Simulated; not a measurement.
# GeF2H2 (GeH2F2): a short trajectory

Aim: follow GeF2H2 (GeH2F2) for 15 steps with a Nosé-Hoover thermostat (1000 K) and see how far bonds stretch and how energy moves between motion and potential.

Program: an electronic-structure code, Gaussian basis. Level of theory: revPBE/6-31G*. These are calculated values, not measurements.

**1. Structure used throughout**

The structure was relaxed beforehand with r2SCAN-D4 in a triple-zeta def2 set.

5 atoms, charge 0, spin multiplicity 1.

Atoms are counted from 1 here; the program's logs count them from 0.

Bond lengths: Ge1–F2 1.726 Å, Ge1–F3 1.726 Å, Ge1–H4 1.525 Å, Ge1–H5 1.525 Å. Angles: F2–Ge1–F3 104.6°, F2–Ge1–H4 107.9°, F2–Ge1–H5 107.9°, F3–Ge1–H4 107.9°, F3–Ge1–H5 107.9°, H4–Ge1–H5 119.5°.

Coordinates:

```
Ge   -0.0938    0.0005   -0.0655
F    -0.0101   -0.0196    1.6580
F     1.5526    0.0108   -0.5821
H    -0.7276    1.3213   -0.4896
H    -0.7211   -1.3130   -0.5208
```

**2. The run**

The input, in.yaml:

```yaml
crystal:
  periodic: [false, false, false]
  atoms:
    - {symbol: Ge, position_ang: [-0.093838, 0.000488, -0.065478]}
    - {symbol: F, position_ang: [-0.010056, -0.019594, 1.657993]}
    - {symbol: F, position_ang: [1.552560, 0.010820, -0.582058]}
    - {symbol: H, position_ang: [-0.727579, 1.321282, -0.489613]}
    - {symbol: H, position_ang: [-0.721097, -1.313006, -0.520844]}
basis:
  gaussian: {orbitals: "6-31G*"}
hamiltonian: {xc: {name: revPBE}}
md: {timestep: 2 fs, n_steps: 15, ensemble: nvt_nose_hoover, temperature: 1000, initial_velocities: maxwell_boltzmann, seed: 817}
scf: {omitted_lower_state_checks: [starts]}
```

Launch:

```sh
$ dft run in.yaml --threads 4 --pin off --events-out ev --progress --plain --max-ram 3916MiB
```

Log, cut to the lines that bear on the results:

```text
Functional definition: revPBE
  name "revPBE"
  cite "Zhang & Yang, Phys. Rev. Lett. 80, 890 (1998) doi:10.1103/PhysRevLett.80.890"
  cite "Perdew, Burke & Ernzerhof, Phys. Rev. Lett. 77, 3865 (1996) doi:10.1103/PhysRevLett.77.3865"
[...]
707 factors; their error is unknown
[...]
mean field -61972.01994135 eV, -2277.4297267007 hartree, gradient 2.2e-5 eV, S^2 0.000000; 0 other end points of the search recorded, 0 dependent functions left out
[...]
reference -61972.01999197 eV, -2277.4297285612 hartree; 26, 26 occupied and 43, 43 virtual orbitals, 707 factors
md step     0: t =     0.00 fs  T =  1000.0 K  F+E_penalty+E_count = -61972.01994135 eV  E_kin = 0.387780 eV  conserved = -61971.63216135 eV  (22 SCF iters)
[...]
md step     4: t =     8.00 fs  T =   475.6 K  F+E_penalty+E_count = -61971.80513876 eV  E_kin = 0.184422 eV  conserved = -61971.62102104 eV  (26 SCF iters)
[...]
md step     8: t =    16.00 fs  T =   408.3 K  F+E_penalty+E_count = -61971.78386855 eV  E_kin = 0.158324 eV  conserved = -61971.62682624 eV  (27 SCF iters)
[...]
md step    12: t =    24.00 fs  T =   649.7 K  F+E_penalty+E_count = -61971.86854966 eV  E_kin = 0.251949 eV  conserved = -61971.62111448 eV  (27 SCF iters)
[...]
md step    14: t =    28.00 fs  T =   677.5 K  F+E_penalty+E_count = -61971.87473128 eV  E_kin = 0.262721 eV  conserved = -61971.61890182 eV  (27 SCF iters)
[...]
md step    15: t =    30.00 fs  T =   839.7 K  F+E_penalty+E_count = -61971.94625336 eV  E_kin = 0.325604 eV  conserved = -61971.62914068 eV  (11 SCF iters)
Total energy: -61971.94630398 eV, -2277.4270205775 hartree
Atom 0 at    -0.083734     0.001116    -0.076040 Å, force    -1.089473    -0.338248     1.512855 eV/Å
Atom 1 at    -0.050791    -0.019300     1.738802 Å, force     0.165299    -0.015225    -1.390270 eV/Å
Atom 2 at     1.571425     0.009516    -0.625594 Å, force     0.021198     0.032974    -0.053845 eV/Å
Atom 3 at    -0.892692     1.290737    -0.437316 Å, force     0.379560     0.036195    -0.115979 eV/Å
Atom 4 at    -0.871825    -1.308655    -0.514590 Å, force     0.523416     0.284305     0.047238 eV/Å
Dipole moment:    -0.317958     0.011746    -0.339894 e Å
Checks for a lower state left out: starts
```

It took 31 s on 4 threads of Intel Xeon at 2.50GHz, shared host.

**3. Frames and traces**

Step by step, with energies from the first frame:

| time (fs) | T (K) | potential (meV) | conserved (meV) | Ge1–H5 (Å) |
| --- | --- | --- | --- | --- |
| 0.0 | 1000 | 0.0 | 0.00 | 1.525 |
| 2.0 | 798 | 94.3 | 16.07 | 1.467 |
| 4.0 | 727 | 118.3 | 12.31 | 1.473 |
| 6.0 | 718 | 112.0 | 2.31 | 1.537 |
| 8.0 | 476 | 214.8 | 11.14 | 1.611 |
| 10.0 | 222 | 320.7 | 18.58 | 1.653 |
| 12.0 | 221 | 318.6 | 16.16 | 1.646 |
| 14.0 | 386 | 245.5 | 6.53 | 1.592 |
| 16.0 | 408 | 236.1 | 5.34 | 1.516 |
| 18.0 | 322 | 284.8 | 20.15 | 1.464 |
| 20.0 | 496 | 208.5 | 10.74 | 1.479 |
| 22.0 | 705 | 119.7 | 1.94 | 1.549 |
| 24.0 | 650 | 151.4 | 11.05 | 1.623 |
| 26.0 | 567 | 190.5 | 17.08 | 1.661 |
| 28.0 | 677 | 145.2 | 13.26 | 1.649 |
| 30.0 | 840 | 73.7 | 3.02 | 1.590 |

Positions (Å) and forces (eV/Å) at 30.0 fs:

```xyz
5

Ge   -0.084    0.001   -0.076   -1.089   -0.338    1.513
F    -0.051   -0.019    1.739    0.165   -0.015   -1.390
F     1.571    0.010   -0.626    0.021    0.033   -0.054
H    -0.893    1.291   -0.437    0.380    0.036   -0.116
H    -0.872   -1.309   -0.515    0.523    0.284    0.047
```

**4. Results**

| quantity | value |
| --- | --- |
| length | 15 steps of 2.0 fs |
| temperature, first and last frame | 1000, 840 K |
| temperature, second half | mean 583 K, from 322 to 840 K |
| swing of the potential | 321 meV |
| largest change of the conserved energy | 20.15 meV |
| range of Ge1–H5 | 1.464 to 1.661 Å |

In words: From 1000 K at the start the temperature swings between 221 and 1000 K: with 5 atoms it has no steady value yet; starting near a minimum, about half of the kinetic energy flows into the potential. The conserved energy moves by 20.15 meV, 6.3 % of the potential's swing. Ge1–H5 swings most, by 0.20 Å; no bond breaks. A run of 30 fs gives no averages.
